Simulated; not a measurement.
# AlBF₂H₂S: single points with varied inputs

How do the results and run time of AlBF₂H₂S respond when the settings are drawn wide?

Computed with an electronic-structure code, Gaussian basis. Level: the settings change from run to run.

**1. The geometry**

An earlier PBE0-D4 in a triple-zeta def2 set relaxation fixed the geometry.

7 atoms, charge 0, spin multiplicity 1.

Atoms are counted from 1 here; the program's logs count them from 0.

Bond lengths: B1–S2 1.757 Å, B1–H6 1.187 Å, B1–H7 1.246 Å, S2–Al3 2.187 Å, Al3–F4 1.639 Å, Al3–F5 1.639 Å. Angles: S2–B1–H6 127.3°, S2–B1–H7 119.3°, H6–B1–H7 113.4°, B1–S2–Al3 71.0°, S2–Al3–F4 120.1°, S2–Al3–F5 120.1°, F4–Al3–F5 118.3°.

**2. wB97X/cc-pVTZ**

This run has finite nuclei, the search for lower states set to light.

in.yaml

```yaml
crystal:
  periodic: [false, false, false]
  atoms:
    - {symbol: B, position_ang: [-0.892422, 0.838543, -0.090543]}
    - {symbol: S, position_ang: [-1.303384, -0.480987, 0.993621]}
    - {symbol: Al, position_ang: [0.693720, -0.829582, 0.172554]}
    - {symbol: F, position_ang: [0.889841, -1.813716, -1.123546]}
    - {symbol: F, position_ang: [2.022368, -0.397248, 1.029665]}
    - {symbol: H, position_ang: [-1.560683, 1.782099, -0.359822]}
    - {symbol: H, position_ang: [0.211958, 0.832892, -0.667630]}
basis:
  gaussian: {orbitals: cc-pVTZ, nuclear_model: gaussian}
hamiltonian: {xc: {name: wB97X}}
scf: {lower_state_search: light}
```

Started as:

```bash
$ dft run in.yaml --threads 2 --pin off --events-out ev --progress --plain --max-ram 4352MiB
```

Log:

```text
Functional definition: wB97X
  name "wB97X"
  cite "Chai & Head-Gordon, J. Chem. Phys. 128, 084106 (2008) doi:10.1063/1.2834918"
  cite "Becke, J. Chem. Phys. 107, 8554 (1997) doi:10.1063/1.475007"
  parameter omega = 0.3/bohr
  parameter cx = 0.157706
  parameter cx1 = 0.726479
  parameter cx2 = 1.04760
  parameter cx3 = -5.70635
  parameter cx4 = 13.2794
  parameter css1 = -4.33879
  parameter css2 = 18.2308
  parameter css3 = -31.7430
  parameter css4 = 17.2901
  parameter cos1 = 2.37031
  parameter cos2 = -11.3995
  parameter cos3 = 6.58405
  parameter cos4 = -3.78132
  # The coefficients of nought are those of the uniform gas.
  exchange = spin_sum(e_x_unif_sr(omega)*poly(b97_u_x, 1 - cx, cx1, cx2, cx3, cx4)) + cx*exact_x_sr(omega)
      + exact_x_lr(omega)
  correlation = spin_sum(e_c_pw_same_spin*poly(b97_u_same, 1, css1, css2, css3, css4))
      + integral(e_c_pw_opposite_spin*poly(b97_u_opposite, 1, cos1, cos2, cos3, cos4))
1172 factors; their error is unknown
243 factors; integrals over basis functions are off by at most 1.0e-5 eV
mean field evaluation 1: about -23577.9305 eV, gradient 5.1e1 eV
mean field evaluation 2: about -23577.1640 eV, gradient 6.3e1 eV
mean field evaluation 4: about -23581.9641 eV, gradient 9.5e-1 eV
mean field evaluation 8: about -23581.9681 eV, gradient 2.6e-1 eV
mean field evaluation 16: about -23581.9682 eV, gradient 1.3e-4 eV
mean field -23581.96818582 eV, -866.6213463969 hartree, gradient 1.7e-5 eV, S^2 0.000000; 0 other end points of the search recorded, 0 dependent functions left out
reference -23581.96814683 eV, -866.6213449640 hartree; 27, 27 occupied and 159, 159 virtual orbitals, 1172 factors
Total energy: -23581.96814683 eV, -866.6213449640 hartree
```

It took 9 s on 2 threads of Intel Xeon Platinum 8375C at 2.90GHz, shared host.

**3. r2SCAN50/pcseg-2**

Set apart from the defaults: density fitting with def2-universal-jkfit, D4 dispersion.

in.yaml, as its differences from that of step 2:

```diff
@@ -11,4 +11,4 @@
 basis:
-  gaussian: {orbitals: cc-pVTZ, nuclear_model: gaussian}
-hamiltonian: {xc: {name: wB97X}}
-scf: {lower_state_search: light}
+  gaussian: {orbitals: pcseg-2, fitting: {mean_field: def2-universal-jkfit}}
+hamiltonian: {xc: {name: r2SCAN50}, dispersion: d4}
+output: {forces: true}
```

Same command.

Log (excerpt; [...] marks lines left out):

```text
Functional definition: r2SCAN50
  name "r2SCAN50"
  cite "Bursch, Neugebauer, Ehlert & Grimme, J. Chem. Phys. 156, 134105 (2022) doi:10.1063/5.0086040"
  cite "Furness, Kaplan, Ning, Perdew & Sun, J. Phys. Chem. Lett. 11, 8208 (2020) doi:10.1021/acs.jpclett.0c02405"
  cite "Furness, Kaplan, Ning, Perdew & Sun, J. Phys. Chem. Lett. 11, 9248 (2020) doi:10.1021/acs.jpclett.0c03077"
  parent r2scan
[...]
521 factors; integrals over basis functions are off by at most 1.1e0 eV
[...]
mean field -23577.86265762 eV, -866.4704710184 hartree, gradient 1.3e-5 eV, S^2 0.000000; 0 other end points of the search recorded, 0 dependent functions left out
[...]
reference -23577.86266723 eV, -866.4704713713 hartree; 27, 27 occupied and 159, 159 virtual orbitals, 521 factors
Total energy: -23577.91216932 eV, -866.4722905398 hartree
Atom 0 at    -0.892422     0.838543    -0.090543 Å, force    -0.088888     0.057106     0.009129 eV/Å
Atom 1 at    -1.303384    -0.480987     0.993621 Å, force     0.346137     0.132981    -0.269514 eV/Å
Atom 2 at     0.693720    -0.829582     0.172554 Å, force     0.369233    -0.157487    -0.090598 eV/Å
Atom 3 at     0.889841    -1.813716    -1.123546 Å, force    -0.073946     0.434432     0.565065 eV/Å
Atom 4 at     2.022368    -0.397248     1.029665 Å, force    -0.573622    -0.190518    -0.384902 eV/Å
Atom 5 at    -1.560683     1.782099    -0.359822 Å, force     0.159388    -0.211198     0.055160 eV/Å
Atom 6 at     0.211958     0.832892    -0.667630 Å, force    -0.138302    -0.065315     0.115661 eV/Å
Dipole moment:    -0.329164     0.270959    -0.005107 e Å
```

It took 6 s on 2 threads of Intel Xeon Platinum 8375C at 2.90GHz, shared host.

Largest force 0.717 eV/Å, dipole 2.05 D.

**4. PBE/cc-pVDZ**

This run has D3(BJ) with three-body dispersion, the search for lower states set to full.

in.yaml, as its differences from that of step 3:

```diff
@@ -11,4 +11,5 @@
 basis:
-  gaussian: {orbitals: pcseg-2, fitting: {mean_field: def2-universal-jkfit}}
-hamiltonian: {xc: {name: r2SCAN50}, dispersion: d4}
+  gaussian: {orbitals: cc-pVDZ}
+hamiltonian: {xc: {name: PBE}, dispersion: d3bjatm}
+scf: {lower_state_search: full}
 output: {forces: true}
```

The command is unchanged.

Log (excerpt; [...] marks lines left out):

```text
Functional definition: PBE
  name "PBE"
  cite "Perdew, Burke & Ernzerhof, Phys. Rev. Lett. 77, 3865 (1996) doi:10.1103/PhysRevLett.77.3865"
  parent pbe
[...]
1046 factors; their error is unknown
[...]
mean field -23565.33299959 eV, -866.0100145784 hartree, gradient 1.1e-5 eV, S^2 0.000000; 0 other end points of the search recorded, 0 dependent functions left out
[...]
reference -23565.33304437 eV, -866.0100162240 hartree; 27, 27 occupied and 61, 61 virtual orbitals, 1046 factors
Total energy: -23565.48109997 eV, -866.0154571671 hartree
Atom 0 at    -0.892422     0.838543    -0.090543 Å, force     0.116245     0.095722    -0.124139 eV/Å
Atom 1 at    -1.303384    -0.480987     0.993621 Å, force    -0.677015    -0.341418     0.580681 eV/Å
Atom 2 at     0.693720    -0.829582     0.172554 Å, force    -1.100640     0.402100     0.314403 eV/Å
Atom 3 at     0.889841    -1.813716    -1.123546 Å, force     0.196086    -1.127836    -1.480538 eV/Å
Atom 4 at     2.022368    -0.397248     1.029665 Å, force     1.500296     0.503355     0.999115 eV/Å
Atom 5 at    -1.560683     1.782099    -0.359822 Å, force    -0.288522     0.378278    -0.097075 eV/Å
Atom 6 at     0.211958     0.832892    -0.667630 Å, force     0.253549     0.089799    -0.192447 eV/Å
Dipole moment:    -0.313801     0.222113     0.018944 e Å
```

It took 1.4 s on 2 threads of Intel Xeon Platinum 8375C at 2.90GHz, shared host.

Largest force 1.871 eV/Å, dipole 1.85 D.

**5. wB97X/aug-cc-pVDZ**

Options: multiplicity 3, restricted open-shell orbitals, finite nuclei.

in.yaml, as its differences from that of step 4:

```diff
@@ -11,5 +11,4 @@
 basis:
-  gaussian: {orbitals: cc-pVDZ}
-hamiltonian: {xc: {name: PBE}, dispersion: d3bjatm}
-scf: {lower_state_search: full}
-output: {forces: true}
+  gaussian: {orbitals: aug-cc-pVDZ, nuclear_model: gaussian}
+magnetization: {spin_polarized: false, initial_magnetization: 2}
+hamiltonian: {xc: {name: wB97X}}
```

Same command.

Log (excerpt; [...] marks lines left out):

```text
Functional definition: wB97X
  name "wB97X"
  cite "Chai & Head-Gordon, J. Chem. Phys. 128, 084106 (2008) doi:10.1063/1.2834918"
  cite "Becke, J. Chem. Phys. 107, 8554 (1997) doi:10.1063/1.475007"
[...]
  # The coefficients of nought are those of the uniform gas.
[...]
      + exact_x_lr(omega)
[...]
      + integral(e_c_pw_opposite_spin*poly(b97_u_opposite, 1, cos1, cos2, cos3, cos4))
1366 factors; their error is unknown
497 factors; integrals over basis functions are off by at most 9.5e-6 eV
[...]
mean field -23574.95398033 eV, -866.3635790995 hartree, gradient 6.4e-6 eV, S^2 2.000000; 4 other end points of the search recorded, 0 dependent functions left out
reference -23574.95393364 eV, -866.3635773834 hartree; 28, 26 occupied and 113, 115 virtual orbitals, 1366 factors
Total energy: -23574.95393364 eV, -866.3635773834 hartree
```

Wall time 43 s (2 threads of Intel Xeon Platinum 8375C at 2.90GHz, shared host); peak memory 0.94 GiB.

**6. B3LYP5/def2-TZVP**

This run has high accuracy.

in.yaml, as its differences from that of step 5:

```diff
@@ -11,4 +11,5 @@
 basis:
-  gaussian: {orbitals: aug-cc-pVDZ, nuclear_model: gaussian}
-magnetization: {spin_polarized: false, initial_magnetization: 2}
-hamiltonian: {xc: {name: wB97X}}
+  gaussian: {orbitals: def2-TZVP}
+hamiltonian: {xc: {name: B3LYP5}}
+accuracy: high
+output: {forces: true}
```

Launched as before.

Log (excerpt; [...] marks lines left out):

```text
Functional definition: B3LYP5
  name "B3LYP5"
  cite "Stephens, Devlin, Chabalowski & Frisch, J. Phys. Chem. 98, 11623 (1994) doi:10.1021/j100096a001"
  cite "Becke, Phys. Rev. A 38, 3098 (1988) doi:10.1103/PhysRevA.38.3098"
  cite "Lee, Yang & Parr, Phys. Rev. B 37, 785 (1988) doi:10.1103/PhysRevB.37.785"
  cite "Vosko, Wilk & Nusair, Can. J. Phys. 58, 1200 (1980) doi:10.1139/p80-159"
[...]
3050 factors; integrals over basis functions are off by at most 5.1e-9 eV
[...]
mean field -23579.49044409 eV, -866.5302910677 hartree, gradient 8.0e-8 eV, S^2 0.000000; 0 other end points of the search recorded, 0 dependent functions left out
[...]
reference -23579.49048485 eV, -866.5302925654 hartree; 27, 27 occupied and 152, 152 virtual orbitals, 3050 factors
Total energy: -23579.49048485 eV, -866.5302925654 hartree
Atom 0 at    -0.892422     0.838543    -0.090543 Å, force    -0.010440     0.275713    -0.175928 eV/Å
Atom 1 at    -1.303384    -0.480987     0.993621 Å, force    -0.122622    -0.070498     0.110883 eV/Å
Atom 2 at     0.693720    -0.829582     0.172554 Å, force     0.002353    -0.034805     0.021670 eV/Å
Atom 3 at     0.889841    -1.813716    -1.123546 Å, force     0.037111    -0.120804    -0.146583 eV/Å
Atom 4 at     2.022368    -0.397248     1.029665 Å, force     0.164203     0.038153     0.095086 eV/Å
Atom 5 at    -1.560683     1.782099    -0.359822 Å, force     0.053170    -0.075960     0.022052 eV/Å
Atom 6 at     0.211958     0.832892    -0.667630 Å, force    -0.123774    -0.011799     0.072821 eV/Å
Dipole moment:    -0.318379     0.228683     0.017031 e Å
```

Wall time 18 s (2 threads of Intel Xeon Platinum 8375C at 2.90GHz, shared host); peak memory 0.86 GiB.

Largest force 0.327 eV/Å, dipole 1.88 D.

**7. B2GP-PLYP/cc-pVTZ**

Set apart from the defaults: unrestricted orbitals, a point charge of 2.00 e beside it, the search for lower states set to full.

in.yaml, as its differences from that of step 6:

```diff
@@ -11,5 +11,6 @@
 basis:
-  gaussian: {orbitals: def2-TZVP}
-hamiltonian: {xc: {name: B3LYP5}}
-accuracy: high
+  gaussian: {orbitals: cc-pVTZ, point_charges: [{charge: 2.00, position_ang: [5.588, -0.874, -0.774]}]}
+magnetization: {spin_polarized: true, initial_magnetization: 0}
+hamiltonian: {xc: {name: B2GP-PLYP}}
+scf: {lower_state_search: full}
 output: {forces: true}
```

The command is unchanged.

Log (excerpt; [...] marks lines left out):

```text
Functional definition: B2GP-PLYP
  name "B2GP-PLYP"
  cite "Karton, Tarnopolsky, Lamère, Schatz & Martin, J. Phys. Chem. A 112, 12868 (2008) doi:10.1021/jp801805p"
  cite "Becke, Phys. Rev. A 38, 3098 (1988) doi:10.1103/PhysRevA.38.3098"
  cite "Lee, Yang & Parr, Phys. Rev. B 37, 785 (1988) doi:10.1103/PhysRevB.37.785"
[...]
1118 factors; integrals over basis functions are off by at most 9.0e-4 eV
[...]
mean field -23561.34165384 eV, -865.8633353276 hartree, gradient 2.7e-6 eV, S^2 0.000000; 0 other end points of the search recorded, 0 dependent functions left out
13 core orbitals not correlated: weight in the atoms' cores, before any rotation towards them, 1.000 or more for the frozen orbitals, at most 0.000 for the correlated occupied ones
reference -23561.34177936 eV, -865.8633399404 hartree; 14, 14 occupied and 159, 159 virtual orbitals, 1118 factors
second order -26.63480384 eV of doubles, -0.00000000 eV of singles
[...]
Total energy: -23570.93030874 eV, -866.2157118958 hartree
Atom 0 at    -0.892422     0.838543    -0.090543 Å, force    -0.315256     0.393855    -0.103773 eV/Å
Atom 1 at    -1.303384    -0.480987     0.993621 Å, force     0.220383    -0.177868     0.063908 eV/Å
Atom 2 at     0.693720    -0.829582     0.172554 Å, force    -2.290356     0.302506     0.244952 eV/Å
Atom 3 at     0.889841    -1.813716    -1.123546 Å, force     0.813015    -0.222952    -0.360844 eV/Å
Atom 4 at     2.022368    -0.397248     1.029665 Å, force     1.522080     0.037156    -0.046813 eV/Å
Atom 5 at    -1.560683     1.782099    -0.359822 Å, force     0.196075    -0.198244     0.027920 eV/Å
Atom 6 at     0.211958     0.832892    -0.667630 Å, force     0.145960    -0.121195     0.024521 eV/Å
Dipole moment:    -0.737486     0.287221     0.092272 e Å
```

It took 23 s on 2 threads of Intel Xeon Platinum 8375C at 2.90GHz, shared host; peak memory 0.94 GiB.

Largest force 2.323 eV/Å, dipole 3.83 D, ⟨S²⟩ 0.000.

**8. r2SCAN0/def2-SVP**

Options: unrestricted orbitals, coordinates scaled by 1.12, density fitting with cc-pVTZ-jkfit, finite nuclei, D4 dispersion, high accuracy.

in.yaml

```yaml
crystal:
  periodic: [false, false, false]
  atoms:
    - {symbol: B, position_ang: [-0.999512, 0.939168, -0.101409]}
    - {symbol: S, position_ang: [-1.459790, -0.538706, 1.112856]}
    - {symbol: Al, position_ang: [0.776967, -0.929132, 0.193261]}
    - {symbol: F, position_ang: [0.996622, -2.031362, -1.258371]}
    - {symbol: F, position_ang: [2.265052, -0.444918, 1.153225]}
    - {symbol: H, position_ang: [-1.747964, 1.995950, -0.403001]}
    - {symbol: H, position_ang: [0.237393, 0.932839, -0.747745]}
basis:
  gaussian: {orbitals: def2-SVP, fitting: {mean_field: cc-pVTZ-jkfit}, nuclear_model: gaussian}
magnetization: {spin_polarized: true, initial_magnetization: 0}
hamiltonian: {xc: {name: r2SCAN0}, dispersion: d4}
accuracy: high
```

Same command.

Log (excerpt; [...] marks lines left out):

```text
Functional definition: r2SCAN0
  name "r2SCAN0"
  cite "Bursch, Neugebauer, Ehlert & Grimme, J. Chem. Phys. 156, 134105 (2022) doi:10.1063/5.0086040"
  cite "Furness, Kaplan, Ning, Perdew & Sun, J. Phys. Chem. Lett. 11, 8208 (2020) doi:10.1021/acs.jpclett.0c02405"
  cite "Furness, Kaplan, Ning, Perdew & Sun, J. Phys. Chem. Lett. 11, 9248 (2020) doi:10.1021/acs.jpclett.0c03077"
  parent r2scan
[...]
539 factors; integrals over basis functions are off by at most 1.2e-1 eV
[...]
mean field -23562.91468790 eV, -865.9211432632 hartree, gradient 3.1e-8 eV, S^2 0.000000; 0 other end points of the search recorded, 0 dependent functions left out
reference -23562.91469039 eV, -865.9211433546 hartree; 27, 27 occupied and 61, 61 virtual orbitals, 539 factors
Total energy: -23562.95670029 eV, -865.9226871898 hartree
```

Run time: 11 s. Hardware: 2 threads of Intel Xeon Platinum 8375C at 2.90GHz, shared host; peak memory 0.45 GiB.

⟨S²⟩ 0.000.

**9. PBE-QIDH/cc-pVTZ-DK**

This run has charge -1, multiplicity 2, a grid of angular degree 23, the search for lower states set to light.

in.yaml

```yaml
crystal:
  periodic: [false, false, false]
  atoms:
    - {symbol: B, position_ang: [-0.892422, 0.838543, -0.090543]}
    - {symbol: S, position_ang: [-1.303384, -0.480987, 0.993621]}
    - {symbol: Al, position_ang: [0.693720, -0.829582, 0.172554]}
    - {symbol: F, position_ang: [0.889841, -1.813716, -1.123546]}
    - {symbol: F, position_ang: [2.022368, -0.397248, 1.029665]}
    - {symbol: H, position_ang: [-1.560683, 1.782099, -0.359822]}
    - {symbol: H, position_ang: [0.211958, 0.832892, -0.667630]}
basis:
  gaussian: {orbitals: cc-pVTZ-DK, final_grid: {core_spheres: 8, valence_spheres: 7, degree: 23}}
total_charge: -1
magnetization: {spin_polarized: true, initial_magnetization: 1}
hamiltonian: {xc: {name: PBE-QIDH}}
scf: {lower_state_search: light}
output: {forces: true}
```

The command is unchanged.

Log (excerpt; [...] marks lines left out):

```text
Functional definition: PBE-QIDH
  name "PBE-QIDH"
  cite "Brémond, Sancho-García, Pérez-Jiménez & Adamo, J. Chem. Phys. 141, 031101 (2014) doi:10.1063/1.4890314"
  cite "Perdew, Burke & Ernzerhof, Phys. Rev. Lett. 77, 3865 (1996) doi:10.1103/PhysRevLett.77.3865"
[...]
1118 factors; integrals over basis functions are off by at most 9.0e-4 eV
[...]
mean field -23602.98703314 eV, -867.3937747886 hartree, gradient 8.1e-6 eV, S^2 0.759822; 0 other end points of the search recorded, 0 dependent functions left out
13 core orbitals not correlated: weight in the atoms' cores, before any rotation towards them, 1.000 or more for the frozen orbitals, at most 0.000 for the correlated occupied ones
reference -23602.98704775 eV, -867.3937753254 hartree; 15, 14 occupied and 158, 159 virtual orbitals, 1118 factors
second order -26.60140845 eV of doubles, -0.00000000 eV of singles
[...]
Total energy: -23611.85418390 eV, -867.7196365686 hartree
Relativity: scalar
Atom 0 at    -0.892422     0.838543    -0.090543 Å, force     0.853045     1.633400    -1.523116 eV/Å
Atom 1 at    -1.303384    -0.480987     0.993621 Å, force    -0.366820    -2.337057     1.730345 eV/Å
Atom 2 at     0.693720    -0.829582     0.172554 Å, force    -2.226480     1.728215     0.034096 eV/Å
Atom 3 at     0.889841    -1.813716    -1.123546 Å, force     0.549019    -0.693164    -0.469677 eV/Å
Atom 4 at     2.022368    -0.397248     1.029665 Å, force     0.940934    -0.202946     0.275519 eV/Å
Atom 5 at    -1.560683     1.782099    -0.359822 Å, force    -0.040516     0.109199    -0.050568 eV/Å
Atom 6 at     0.211958     0.832892    -0.667630 Å, force     0.290817    -0.237646     0.003402 eV/Å
Dipole moment:     0.590484    -0.610021     0.090723 e Å
```

Wall time 19 s (2 threads of Intel Xeon Platinum 8375C at 2.90GHz, shared host); peak memory 0.94 GiB.

Largest force 2.931 eV/Å, ⟨S²⟩ 0.760.

**10. PBEsol/aug-pcseg-2**

This run has unrestricted orbitals, atoms shaken by 0.03 Å, D4 dispersion, relativity set to none, high accuracy, the search for lower states set to off.

in.yaml

```yaml
crystal:
  periodic: [false, false, false]
  atoms:
    - {symbol: B, position_ang: [-0.839139, 0.809015, -0.117640]}
    - {symbol: S, position_ang: [-1.275968, -0.469785, 0.967102]}
    - {symbol: Al, position_ang: [0.712687, -0.818889, 0.196985]}
    - {symbol: F, position_ang: [0.887068, -1.839169, -1.125107]}
    - {symbol: F, position_ang: [2.067877, -0.369473, 0.974811]}
    - {symbol: H, position_ang: [-1.584584, 1.766350, -0.346613]}
    - {symbol: H, position_ang: [0.231892, 0.853728, -0.740279]}
basis:
  gaussian: {orbitals: aug-pcseg-2}
magnetization: {spin_polarized: true, initial_magnetization: 0}
hamiltonian: {xc: {name: PBEsol}, dispersion: d4, pseudopotentials: {relativity: none}}
accuracy: high
scf: {lower_state_search: off}
```

Same command.

Log (excerpt; [...] marks lines left out):

```text
Functional definition: PBEsol
  name "PBEsol"
  cite "Perdew et al., Phys. Rev. Lett. 100, 136406 (2008) doi:10.1103/PhysRevLett.100.136406"
  cite "Perdew, Burke & Ernzerhof, Phys. Rev. Lett. 77, 3865 (1996) doi:10.1103/PhysRevLett.77.3865"
  parent pbesol
[...]
4435 factors; integrals over basis functions are off by at most 3.4e-9 eV
[...]
mean field -23519.57457728 eV, -864.3284235746 hartree, gradient 5.7e-8 eV, S^2 0.000000; 0 other end points of the search recorded, 0 dependent functions left out
reference -23519.57458389 eV, -864.3284238177 hartree; 27, 27 occupied and 257, 257 virtual orbitals, 4435 factors
Total energy: -23519.62644006 eV, -864.3303294968 hartree
Checks for a lower state left out: stability, starts, cluster_reference, orbital_swaps, neighbouring_geometries, increment
```

Wall time 33 s (2 threads of Intel Xeon Platinum 8375C at 2.90GHz, shared host); peak memory 1.8 GiB.

⟨S²⟩ 0.000.

**11. All runs side by side**

```tsv
level	charge	multiplicity	geometry	functions	energy (eV)	time
wB97X/cc-pVTZ	0	1	relaxed	186	-23581.968	9 s
r2SCAN50/pcseg-2	0	1	relaxed	186	-23577.912	6 s
PBE/cc-pVDZ	0	1	relaxed	88	-23565.481	1.4 s
wB97X/aug-cc-pVDZ	0	3	relaxed	141	-23574.954	43 s
B3LYP5/def2-TZVP	0	1	relaxed	179	-23579.490	18 s
B2GP-PLYP/cc-pVTZ	0	1	relaxed, point charge	186	-23570.930	23 s
r2SCAN0/def2-SVP	0	1	scaled	88	-23562.957	11 s
PBE-QIDH/cc-pVTZ-DK	-1	2	relaxed	186	-23611.854	19 s
PBEsol/aug-pcseg-2	0	1	shaken	284	-23519.626	33 s
```

**12. Outcome**

| quantity | value |
| --- | --- |
| runs | 9 |
| quickest | PBE/cc-pVDZ, 1.4 s |
| slowest | wB97X/aug-cc-pVDZ, 43 s |
| spread of total energies, same state and geometry | 16.5 eV |
| dipole, same state and geometry | 1.85 to 2.05 D |

wB97X/aug-cc-pVDZ took 29 times as long as PBE/cc-pVDZ. The jobs differ in tasks and options as well as level. The totals spread over 16 eV; they can't be compared across methods or bases. At the PBE0-D4/def2-TZVP geometry and in the same state, runs without warnings or point charges leave forces up to 1.87 eV/Å (PBE/cc-pVDZ). At that geometry and state the dipole changes by 11 % between the lowest and highest value.
